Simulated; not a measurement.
# LiBH4: a trial structure relaxed, part 2 of 2

Where does this trial cell of LiBH4 go when cell and atoms are let free?

DFT PBE, scalar-relativistic, plane waves, PAW. The steps go on from the part before.

## Step 4: Relaxation on the finer mesh

The end of the coarse run is made exact in the group found at a tolerance of 0.06 Å and reduced to its primitive cell.

input.yaml reads:

```yaml
crystal:
  lattice:
    - [4.2828879358, 0.0, 0.0]
    - [0.0, 2.4069233203, 0.0]
    - [-0.2409590338, 0.0, 4.4748295155]
  atoms:
    - { symbol: Li, position: [0.5, 0.5, 0.0] }
    - { symbol: B, position: [0.0, 0.0, 0.0] }
    - { symbol: H, position: [0.2445445356, 0.0, 0.1878552066] }
    - { symbol: H, position: [0.1108416799, 0.5, 0.8259240593] }
    - { symbol: H, position: [0.8891583201, 0.5, 0.1740759407] }
    - { symbol: H, position: [0.7554554644, 0.0, 0.8121447934] }
basis:
  ecutwfc: 420
kpoints:
  mp_grid: { grid: [6, 12, 6] }
hamiltonian:
  xc: pbe
scf:
  occupations: { method: gaussian, width: 0.02 }
output:
  forces: true
  stress: true
  eigenvalues: true
relax:
  adjacent_minimum: "off"
  f_tol: 0.01
  max_steps: 80
  cell: { stress_tol: 0.05 }
```

The run is started by

```console
> dft run input.yaml --threads 1 --pin off --max-ram 2048MiB --backend cpu --events-out ev --progress --plain --runs-dir out
```

What it wrote:

```text
Warning: RAYON_NUM_THREADS=1 ignored (pool sized by the plan → 1); use --threads N
Engine: dft, aarch64-unknown-linux-gnu
Pseudopotentials: kind: paw
Pseudopotential: Li, paw, valence charge 3, recommended cutoff 420 eV (normal), Li.paw
Pseudopotential: B, paw, valence charge 3, recommended cutoff 420 eV (normal), B.paw
Pseudopotential: H, paw, valence charge 1, recommended cutoff 420 eV (normal), H.paw
Functional definition: PBE
  parameter kappa = 0.804
  parameter beta = 0.06672455060314922
  exchange = pbe_x(kappa = kappa, mu = beta*pi^2/3)
  correlation = pbe_c(beta = beta)
Crystal: 6 atoms, lattice volume = 46.129 Å³
Basis set: ecut = 420 eV, 889 PW (Γ), exchange–correlation on 60×36×60 points (8 copies of the dense FFT grid, shifted against one another)
Bands: 11, of which v1, the nominal top of the filled ones, is band 5 counted from 1 (4 counted from 0)
Symmetry: 4 space group operations
Space group: P2/m (ITA 10), of the structure as read, at distance tolerance 3.6e-5 Å
k-points: 140 of 432
Non-local potential: Li, projectors of the file, l = 0: 3, l = 1: 2, l = 2: 1
Non-local potential: B, projectors of the file, l = 0: 2, l = 1: 2, l = 2: 1
Non-local potential: H, projectors of the file, l = 0: 2, l = 1: 1
PAW form: soft (Blöchl's): semilocal exchange-correlation on the pseudo side does not see the compensation charge
PAW one-centre angular grid: Li, 110 points (default); XC on 64 Gauss nodes
PAW one-centre angular grid: B, 110 points (default); XC on 64 Gauss nodes
PAW one-centre angular grid: H, 110 points (default); XC on 64 Gauss nodes
Initial density: superposition of atomic densities (neutral atoms: chi_scale 0, normalization atom), corrected by the library's trained network
Initial wavefunctions: pseudopotential atomic-orbital guess
Functional: x = pbe(κ = 0.804, μ = 0.2195149727645171), c = pbe(β = 0.06672455060314922)
SCF iter   1: F=—  HF=-423.115177 eV  |F-HF|=—  |Δ(HF+E_count)|=         —  Δρ=8.71e-3  dr2=2.85e-2  ethr=1.77e-3  ⟨swp⟩=6.2  Hψ=9596  notcnv=0  defer=4
preconditioner: auto → none  [insulator: Δε(μ)=0.912 eV  Ē_g=12.666 eV  σ=0.020 eV  W_gap=1.00  n_scr=8 (ndim 8)  ℏωp=15.5 eV  f_vac=0.002  D(μ)=0.00/eV (n_scr^D=0)  ε∞_Penn≈2.5]
SCF iter   2: F=—  HF=-423.109852 eV  |F-HF|=—  |Δ(HF+E_count)|=   5.33e-3  Δρ=2.87e-3  dr2=3.24e-3  ethr=2.85e-4  ⟨swp⟩=2.0  Hψ=3307  notcnv=0  defer=202
SCF iter   3: F=—  HF=-423.110258 eV  |F-HF|=—  |Δ(HF+E_count)|=   4.06e-4  Δρ=7.89e-4  dr2=3.81e-4  ethr=3.24e-5  ⟨swp⟩=2.6  Hψ=2453  notcnv=0  defer=203
SCF iter   4: F=—  HF=-423.110273 eV  |F-HF|=—  |Δ(HF+E_count)|=   1.52e-5  Δρ=2.30e-4  dr2=1.77e-5  ethr=3.81e-6  ⟨swp⟩=2.2  Hψ=2043  notcnv=0  defer=203
SCF iter   5: F=—  HF=-423.110300 eV  |F-HF|=—  |Δ(HF+E_count)|=   2.70e-5  Δρ=4.05e-5  dr2=6.02e-7  ethr=1.77e-7  ⟨swp⟩=2.1  Hψ=1826  notcnv=0  defer=203
SCF iter   6: F=-423.110302 eV  HF=-423.110302 eV  |F-HF|=2.56e-8  |Δ(HF+E_count)|=   2.00e-6  Δρ=4.47e-6  dr2=9.53e-9  ethr=1.00e-9  ⟨swp⟩=9.0  Hψ=7932  notcnv=0
SCF 1 converged in 6 iterations: F = -423.110302 eV  dr2 = 9.53e-9
relax step   1: F+E_penalty+E_count = -423.11030225 eV  Δ(F+E_penalty+E_count) = +0.000e0 eV  max|allowed force component| = 6.964e-2 eV/Å  Δτ_max = 0.0000 Å  P = -0.384 GPa  Ω = 46.129 Å³  (6 SCF iters, dr2 threshold 1.00e-7 eV, accepted)
Crystal: 6 atoms, lattice volume = 46.168 Å³
Basis set: ecut = 420 eV, 885 PW (Γ), exchange–correlation on 60×36×60 points (8 copies of the dense FFT grid, shifted against one another)
Initial density: handed on by an earlier stage of this run
Initial wavefunctions: those handed on with the density
iter 1 solved again at ethr=7.04e-6 eV; its pass at ethr=3.10e-3 eV (dr2=7.04e-4 eV) is discarded
SCF iter   1: F=—  HF=-423.111385 eV  |F-HF|=—  |Δ(HF+E_count)|=         —  Δρ=1.16e-3  dr2=7.12e-4  ethr=7.04e-6  ⟨swp⟩=1.7  Hψ=10069  notcnv=0
preconditioner: auto → none  [insulator: Δε(μ)=0.747 eV  Ē_g=12.680 eV  σ=0.020 eV  W_gap=1.00  n_scr=8 (ndim 8)  ℏωp=15.5 eV  f_vac=0.015  D(μ)=0.00/eV (n_scr^D=0)  ε∞_Penn≈2.5]
SCF iter   2: F=—  HF=-423.111209 eV  |F-HF|=—  |Δ(HF+E_count)|=   1.75e-4  Δρ=4.12e-4  dr2=6.53e-5  ethr=7.04e-6  ⟨swp⟩=2.4  Hψ=2503  notcnv=0
SCF iter   3: F=—  HF=-423.111197 eV  |F-HF|=—  |Δ(HF+E_count)|=   1.22e-5  Δρ=2.22e-4  dr2=9.60e-6  ethr=6.53e-7  ⟨swp⟩=2.1  Hψ=1962  notcnv=0
SCF iter   4: F=-423.111199 eV  HF=-423.111199 eV  |F-HF|=1.12e-7  |Δ(HF+E_count)|=   1.76e-6  Δρ=4.18e-5  dr2=3.05e-7  ethr=6.00e-9  ⟨swp⟩=4.1  Hψ=6346  notcnv=0
SCF 2 converged in 4 iterations: F = -423.111199 eV  dr2 = 3.05e-7
relax step   2: F+E_penalty+E_count = -423.11119920 eV  Δ(F+E_penalty+E_count) = -8.970e-4 eV  max|allowed force component| = 1.819e-2 eV/Å  Δτ_max = 0.0111 Å  P = -0.119 GPa  Ω = 46.168 Å³  energy of the carried Pulay correction = -5.671e-5 eV  (4 SCF iters, dr2 threshold 6.00e-7 eV, accepted)
Crystal: 6 atoms, lattice volume = 46.237 Å³
iter 1 solved again at ethr=5.98e-7 eV; its pass at ethr=3.10e-3 eV (dr2=5.98e-5 eV) is discarded
SCF iter   1: F=—  HF=-423.111352 eV  |F-HF|=—  |Δ(HF+E_count)|=         —  Δρ=4.86e-4  dr2=6.34e-5  ethr=5.98e-7  ⟨swp⟩=2.2  Hψ=10961  notcnv=0
preconditioner: auto → none  [insulator: Δε(μ)=0.766 eV  Ē_g=12.682 eV  σ=0.020 eV  W_gap=1.00  n_scr=8 (ndim 8)  ℏωp=15.4 eV  f_vac=0.016  D(μ)=0.00/eV (n_scr^D=0)  ε∞_Penn≈2.5]
SCF iter   2: F=—  HF=-423.111348 eV  |F-HF|=—  |Δ(HF+E_count)|=   3.24e-6  Δρ=2.12e-4  dr2=1.04e-5  ethr=5.98e-7  ⟨swp⟩=2.1  Hψ=2014  notcnv=0
SCF iter   3: F=—  HF=-423.111352 eV  |F-HF|=—  |Δ(HF+E_count)|=   3.44e-6  Δρ=7.90e-5  dr2=1.95e-6  ethr=1.04e-7  ⟨swp⟩=2.1  Hψ=2005  notcnv=0
SCF iter   4: F=-423.111352 eV  HF=-423.111352 eV  |F-HF|=1.39e-8  |Δ(HF+E_count)|=   2.33e-7  Δρ=9.89e-6  dr2=2.83e-8  ethr=3.25e-9  ⟨swp⟩=3.0  Hψ=5974  notcnv=0
SCF 3 converged in 4 iterations: F = -423.111352 eV  dr2 = 2.83e-8
relax step   3: F+E_penalty+E_count = -423.11135210 eV  Δ(F+E_penalty+E_count) = -1.529e-4 eV  max|allowed force component| = 8.446e-3 eV/Å  Δτ_max = 0.0036 Å  P = +0.002 GPa  Ω = 46.237 Å³  energy of the carried Pulay correction = -1.553e-4 eV  (4 SCF iters, dr2 threshold 3.25e-7 eV, accepted)
[... from here on, the SCF cycles and remarks between the steps are left out ...]
relax step   4: F+E_penalty+E_count = -423.11131865 eV  Δ(F+E_penalty+E_count) = +3.345e-5 eV  max|allowed force component| = 7.320e-3 eV/Å  Δτ_max = 0.0030 Å  P = +0.050 GPa  Ω = 46.337 Å³  energy of the carried Pulay correction = -2.998e-4 eV  (5 SCF iters, dr2 threshold 5.32e-8 eV, accepted)
relax step   5: F+E_penalty+E_count = -423.11122790 eV  Δ(F+E_penalty+E_count) = +9.075e-5 eV  max|allowed force component| = 2.379e-3 eV/Å  Δτ_max = 0.0022 Å  P = +0.016 GPa  Ω = 46.434 Å³  energy of the carried Pulay correction = -4.385e-4 eV  (4 SCF iters, dr2 threshold 3.26e-8 eV, accepted)
relax step   6: F+E_penalty+E_count = -423.11103916 eV  Δ(F+E_penalty+E_count) = +1.887e-4 eV  max|allowed force component| = 4.398e-3 eV/Å  Δτ_max = 0.0053 Å  P = +0.021 GPa  Ω = 46.608 Å³  energy of the carried Pulay correction = -6.884e-4 eV  (5 SCF iters, dr2 threshold 1.08e-8 eV, accepted)
relax step   7: F+E_penalty+E_count = -423.11078994 eV  Δ(F+E_penalty+E_count) = +2.492e-4 eV  max|allowed force component| = 2.831e-3 eV/Å  Δτ_max = 0.0053 Å  P = +0.014 GPa  Ω = 46.802 Å³  energy of the carried Pulay correction = -9.645e-4 eV  (6 SCF iters, accepted)
relax step   8: F+E_penalty+E_count = -423.11199511 eV  Δ(F+E_penalty+E_count) = -1.205e-3 eV  max|allowed force component| = 2.737e-3 eV/Å  Δτ_max = 0.0000 Å  P = +0.036 GPa  Ω = 46.802 Å³  stress off target by 8.30e-2 GPa  SCF on the basis re-selected at this cell (its energy is not comparable with the rows above)  (5 SCF iters)
relax step   9: F+E_penalty+E_count = -423.11141047 eV  Δ(F+E_penalty+E_count) = +5.846e-4 eV  max|allowed force component| = 2.862e-3 eV/Å  Δτ_max = 0.0129 Å  P = +0.017 GPa  Ω = 47.276 Å³  energy of the carried Pulay correction = -7.533e-4 eV  (6 SCF iters, dr2 threshold 1.72e-8 eV, accepted)
relax step  10: F+E_penalty+E_count = -423.11119875 eV  Δ(F+E_penalty+E_count) = +2.117e-4 eV  max|allowed force component| = 1.354e-3 eV/Å  Δτ_max = 0.0044 Å  P = +0.005 GPa  Ω = 47.417 Å³  energy of the carried Pulay correction = -9.896e-4 eV  (6 SCF iters, accepted)
relax step  11: F+E_penalty+E_count = -423.11114979 eV  Δ(F+E_penalty+E_count) = +4.896e-5 eV  max|allowed force component| = 1.834e-3 eV/Å  Δτ_max = 0.0024 Å  P = -0.003 GPa  Ω = 47.445 Å³  energy of the carried Pulay correction = -1.050e-3 eV  (6 SCF iters, accepted)
iter 1 solved again at ethr=2.32e-8 eV; its pass at ethr=3.10e-3 eV (dr2=2.32e-6 eV) is discarded
SCF iter   1: F=—  HF=-423.111367 eV  |F-HF|=—  |Δ(HF+E_count)|=         —  Δρ=2.12e-4  dr2=7.97e-7  ethr=2.32e-8  ⟨swp⟩=3.4  Hψ=14200  notcnv=0
preconditioner: auto → none  [insulator: Δε(μ)=0.818 eV  Ē_g=12.629 eV  σ=0.020 eV  W_gap=1.00  n_scr=8 (ndim 8)  ℏωp=15.2 eV  f_vac=0.064  D(μ)=0.00/eV (n_scr^D=0)  ε∞_Penn≈2.5]
SCF iter   2: F=—  HF=-423.112087 eV  |F-HF|=—  |Δ(HF+E_count)|=   7.20e-4  Δρ=1.06e-4  dr2=2.05e-7  ethr=7.97e-9  ⟨swp⟩=2.0  Hψ=2122  notcnv=0
SCF iter   3: F=—  HF=-423.112312 eV  |F-HF|=—  |Δ(HF+E_count)|=   2.25e-4  Δρ=2.84e-5  dr2=3.92e-8  ethr=2.05e-9  ⟨swp⟩=2.0  Hψ=2099  notcnv=0
SCF iter   4: F=—  HF=-423.112328 eV  |F-HF|=—  |Δ(HF+E_count)|=   1.63e-5  Δρ=4.01e-6  dr2=7.04e-10  ethr=3.92e-10  ⟨swp⟩=2.0  Hψ=2089  notcnv=0
SCF iter   5: F=-423.112328 eV  HF=-423.112328 eV  |F-HF|=8.53e-10  |Δ(HF+E_count)|=   2.99e-7  Δρ=4.13e-7  dr2=4.55e-11  ethr=1.00e-12  ⟨swp⟩=3.1  Hψ=5632  notcnv=0
SCF 12 converged in 5 iterations: F = -423.112328 eV  dr2 = 4.55e-11
relax step  12: F+E_penalty+E_count = -423.11232821 eV  Δ(F+E_penalty+E_count) = -1.178e-3 eV  max|allowed force component| = 1.606e-3 eV/Å  Δτ_max = 0.0000 Å  P = +0.008 GPa  Ω = 47.445 Å³  stress off target by 3.10e-2 GPa  SCF on the basis re-selected at this cell (its energy is not comparable with the rows above)  (5 SCF iters)
basis re-selected at this cell: Δ(F+E_penalty+E_count) = -1.178e-3 eV, ΔP = +0.011 GPa vs the last step (what re-selecting the basis moved, of the pressure what is left beyond the Pulay correction that the steps carried, after the strain that the cell walked since its last selection, with what the two solves' SCF thresholds leave and, on support functions, any second-order correction that the steps lacked; it is no measure of the basis error at this ecutwfc). This SCF's stress stands 3.10e-2 GPa from its target on what of the cell is left free (relax.cell.stress_tol is 5.00e-2 GPa) and its largest allowed force component is 1.61e-3 eV/Å (relax.f_tol is 1.00e-2 eV/Å): within both
SCF converged after 5 iterations
Free energy (F): -423.112328 eV
Harris-Foulkes:  -423.112328 eV  (|F-HF|=8.53e-10)
Internal energy: -423.112328 eV  (E = F + TS)
E sigma→0 (E₀):  -423.112328 eV
Fermi energy:    1.499702 eV
--- Per-component energies (eV) ---
  E_band       = -125.160021
  E_kinetic    = 125.329651
  E_local      = -339.418520  (includes V_loc(G=0)·N_el)
  E_nonlocal   = -15.938890
  E_hartree    = 110.756714
  E_xc         = -79.084841
  E_vxc        = -98.800195  (∫ρ·V_xc dr)
  E_paw        = -101.546775  (= ΣΔE_a)
  E_vpaw       = -17.840437  (= ΣTr[D̂ρ^β])
  E_aug_tail   = -0.005076  (compensation charges beyond the density's cutoff)
  E_ewald      = -123.204593
  E_smearing   = -0.000000  (= −TS)
  E_closure    = -0.000000  (closes the sum)
  Σ components = -423.112328   (vs F -423.112328, Δ=0.00e0)
--- Forces (eV/Å), atoms counted from 1 ---
  atom   1  Li     0.00000000     0.00000000     0.00000000
  atom   2  B      0.00000000     0.00000000     0.00000000
  atom   3  H      0.00160595     0.00000000     0.00067242
  atom   4  H     -0.00033311     0.00000000    -0.00024216
  atom   5  H      0.00033311     0.00000000     0.00024216
  atom   6  H     -0.00160595     0.00000000    -0.00067242
  max |Σ_I F_I| component: 2.17e-19 eV/Å
--- Stress (GPa, compression-positive) ---
        0.003443       0.000000      -0.019949
        0.000000       0.003022       0.000000
       -0.019948       0.000000       0.016559
  P = ⅓ Tr σ = 0.0077 GPa (0.077 kbar)
--- Band table (eV; the first three rows and the last of 140) ---
  k-point 0: bands = ["-44.7750", "-10.9001", "-5.4869", "-4.3654", "0.7306", "3.9573", "6.6527", "6.8847", "8.1379", "10.8342", "12.9273"]
  k-point 1: bands = ["-44.7750", "-10.8677", "-5.5570", "-4.4508", "0.8198", "4.1529", "6.3010", "7.0660", "8.1417", "11.3996", "13.4993"]
  k-point 2: bands = ["-44.7750", "-10.8002", "-5.7288", "-4.5676", "0.9714", "4.4077", "5.7564", "7.9689", "8.1490", "12.5266", "12.7327"]
  k-point 139: bands = ["-44.6993", "-6.2723", "-4.8868", "-3.7848", "0.7580", "1.9089", "5.6579", "7.3392", "7.6296", "9.6391", "12.9536"]
--- Relaxed structure (10 steps of the walk, 10 accepted, 2 SCFs on fresh bases) ---
  F+E_penalty+E_count = -423.11232821 eV   max|allowed force component| = 1.606e-3 eV/Å   (the final SCF, on the basis selected at the relaxed cell)
  cell:  # Å, volume = 47.4448 Å³
    - [4.280819645253729, 1.4798619637176727e-17, -0.06664705788358699]
    - [8.316617956597759e-18, 2.400943770898181, -1.7008142536949317e-17]
    - [-0.3104765773150513, -3.245325756607047e-17, 4.620985994181513]
  atoms:
    - { symbol: Li, position: [0.5000000000000001, 0.5, 1.734723475976807e-18] }
    - { symbol: B, position: [-1.8105698092099237e-20, 2.0004064194151265e-35, 1.5647834194311532e-20] }
    - { symbol: H, position: [0.25003933753688806, 2.3926307383533923e-18, 0.1820593022036038] }
    - { symbol: H, position: [0.10349735340513813, 0.5, 0.8322156131542338] }
    - { symbol: H, position: [0.8965026465948618, 0.5, 0.16778438684576638] }
    - { symbol: H, position: [0.7499606624631121, -2.3926307383533908e-18, 0.8179406977963961] }
```

It took 58 s on 1 thread of Arm Neoverse V1, shared host; peak memory 0.36 GiB.

Relaxation path:

| step | E - E(step 1) (eV/cell) | largest force component (eV/Å) | pressure (GPa) | volume (Å³) |
| --- | --- | --- | --- | --- |
| 1 | 0.0000 | 0.0696 | -0.38 | 46.13 |
| 2 | -0.0009 | 0.0182 | -0.12 | 46.17 |
| 3 | -0.0011 | 0.0084 | 0.00 | 46.24 |
| 4 | -0.0010 | 0.0073 | 0.05 | 46.34 |
| 5 | -0.0009 | 0.0024 | 0.02 | 46.43 |
| 6 | -0.0007 | 0.0044 | 0.02 | 46.61 |
| 7 | -0.0005 | 0.0028 | 0.01 | 46.80 |
| 8 | -0.0017 | 0.0027 | 0.04 | 46.80 |
| 9 | -0.0011 | 0.0029 | 0.02 | 47.28 |
| 10 | -0.0009 | 0.0014 | 0.00 | 47.42 |
| 11 | -0.0008 | 0.0018 | 0.00 | 47.44 |
| 12 | -0.0020 | 0.0016 | 0.01 | 47.44 |

Step 1 is the start. Steps 8, 12 each repeat the geometry before them on a plane-wave basis chosen anew, so the energy can jump there without any move.

|  | before | after | change |
| --- | --- | --- | --- |
| a (Å) | 4.283 | 4.281 | 0.0 % |
| b (Å) | 2.407 | 2.401 | -0.2 % |
| c (Å) | 4.481 | 4.631 | +3.3 % |
| β (°) | 93.08 | 94.74 | +1.8 % |
| volume (Å³/atom) | 7.69 | 7.91 | +2.9 % |
| shortest distance (Å) | 1.308 | 1.307 | -0.1 % |
| space group (0.01 Å) | P2/m | P2/m | same |

The run keeps the 4 symmetry operations of the start, so it could not have lowered the symmetry.

## Step 5: Changed: mp_grid.shift [0.5, 0.5, 0.5]

input.yaml reads:

```yaml
crystal:
  lattice:
    - [4.2808196453, 0.0, -0.0666470579]
    - [0.0, 2.4009437709, 0.0]
    - [-0.3104765773, 0.0, 4.6209859942]
  atoms:
    - { symbol: Li, position: [0.5, 0.5, 0.0] }
    - { symbol: B, position: [0.0, 0.0, 0.0] }
    - { symbol: H, position: [0.2500393375, 0.0, 0.1820593022] }
    - { symbol: H, position: [0.1034973534, 0.5, 0.8322156132] }
    - { symbol: H, position: [0.8965026466, 0.5, 0.1677843868] }
    - { symbol: H, position: [0.7499606625, 0.0, 0.8179406978] }
basis:
  ecutwfc: 420
kpoints:
  mp_grid: { grid: [6, 12, 6], shift: [0.5, 0.5, 0.5] }
hamiltonian:
  xc: pbe
scf:
  occupations: { method: gaussian, width: 0.02 }
output:
  forces: true
  eigenvalues: true
  stress: true
```

The run is started by

```console
> dft run input.yaml --threads 1 --pin off --max-ram 2048MiB --backend cpu --events-out ev --progress --plain --runs-dir out
```

What it wrote (excerpt; [...] marks lines left out):

```text
Warning: RAYON_NUM_THREADS=1 ignored (pool sized by the plan → 1); use --threads N
[...]
[... 5 set-up lines as earlier in the session ...]
[...]
Crystal: 6 atoms, lattice volume = 47.445 Å³
Basis set: ecut = 420 eV, 917 PW (Γ), exchange–correlation on 60×36×64 points (8 copies of the dense FFT grid, shifted against one another)
Bands: 11, of which v1, the nominal top of the filled ones, is band 5 counted from 1 (4 counted from 0)
[... 2 set-up lines as earlier in the session ...]
k-points: 108 of 432
[...]
SCF iter   6: F=-423.124952 eV  HF=-423.124952 eV  |F-HF|=2.92e-8  |Δ(HF+E_count)|=   1.94e-6  Δρ=4.73e-6  dr2=1.03e-8  ethr=1.00e-9  ⟨swp⟩=8.0  Hψ=5546  notcnv=0
[...]
SCF converged after 6 iterations
Free energy (F): -423.124952 eV
[...]
E sigma→0 (E₀):  -423.124952 eV
Fermi energy:    1.758569 eV
[...]
--- Forces (eV/Å), atoms counted from 1 ---
  atom   1  Li     0.00000000     0.00000000     0.00000000
  atom   2  B      0.00000000     0.00000000     0.00000000
  atom   3  H     -0.00732258     0.00000000     0.00493676
  atom   4  H     -0.02260384     0.00000000     0.01187132
  atom   5  H      0.02260384    -0.00000000    -0.01187132
  atom   6  H      0.00732258    -0.00000000    -0.00493676
[...]
--- Stress (GPa, compression-positive) ---
       -0.108268       0.000000       0.046199
        0.000000      -0.130161      -0.000000
        0.046202      -0.000000      -0.020184
  P = ⅓ Tr σ = -0.0862 GPa (-0.862 kbar)
--- Band table (eV; the first three rows and the last of 108) ---
  k-point 0: bands = ["-44.7734", "-10.8506", "-5.4981", "-4.3560", "0.8267", "3.8140", "6.6271", "7.2385", "7.9949", "10.5619"]
[...]
```

It took 3.3 s on 1 thread of Arm Neoverse V1, shared host; peak memory 0.32 GiB.

| run | ending | energy change | pressure (GPa) | gap (eV) | force (eV/Å) | cycles | time |
| --- | --- | --- | --- | --- | --- | --- | --- |
| step 4 | converged | 0 | 0.0 | 0.82 | 0.00 | - | 58 s |
| variant | converged | -2.1 meV/atom | -0.1 | 1.52 | 0.03 | 6 | 3.3 s |

Changing the k-point mesh moves the energy by -2.1 meV/atom, and the gap on the mesh goes from 0.82 to 1.52 eV and the largest force goes from 0.00 to 0.03 eV/Å. The energy is not variational in the mesh, so the sign tells nothing. A gap read on a mesh depends on which points the mesh holds, and a coarse mesh shifts the density too.

## Step 6: Outcome

The summary covers parts 1 to 2. Changes of volume or cell count from the first structure of part 1.

| quantity | value |
| --- | --- |
| symmetry at the end (tolerance 0.02 Å) | space group P2/m (No. 10) |
| conventional cell | a = 4.281 Å, b = 2.401 Å, c = 4.631 Å, α = 90.00°, β = 94.74°, γ = 90.00° |
| volume | 7.91 Å³/atom |
| energy over the elements (uncorrected; H, N, O, F and Cl as molecules) | +0.16 eV/atom |
| gap on the mesh | 0.82 eV |

**Reading.** The space group P2/m (No. 10) is kept, and the volume per atom shrinks by 12.7 % from the first guess. With a positive formation energy it can't be a ground state. No finished test with a distortion of lower symmetry is shown, so the end may be a saddle point.
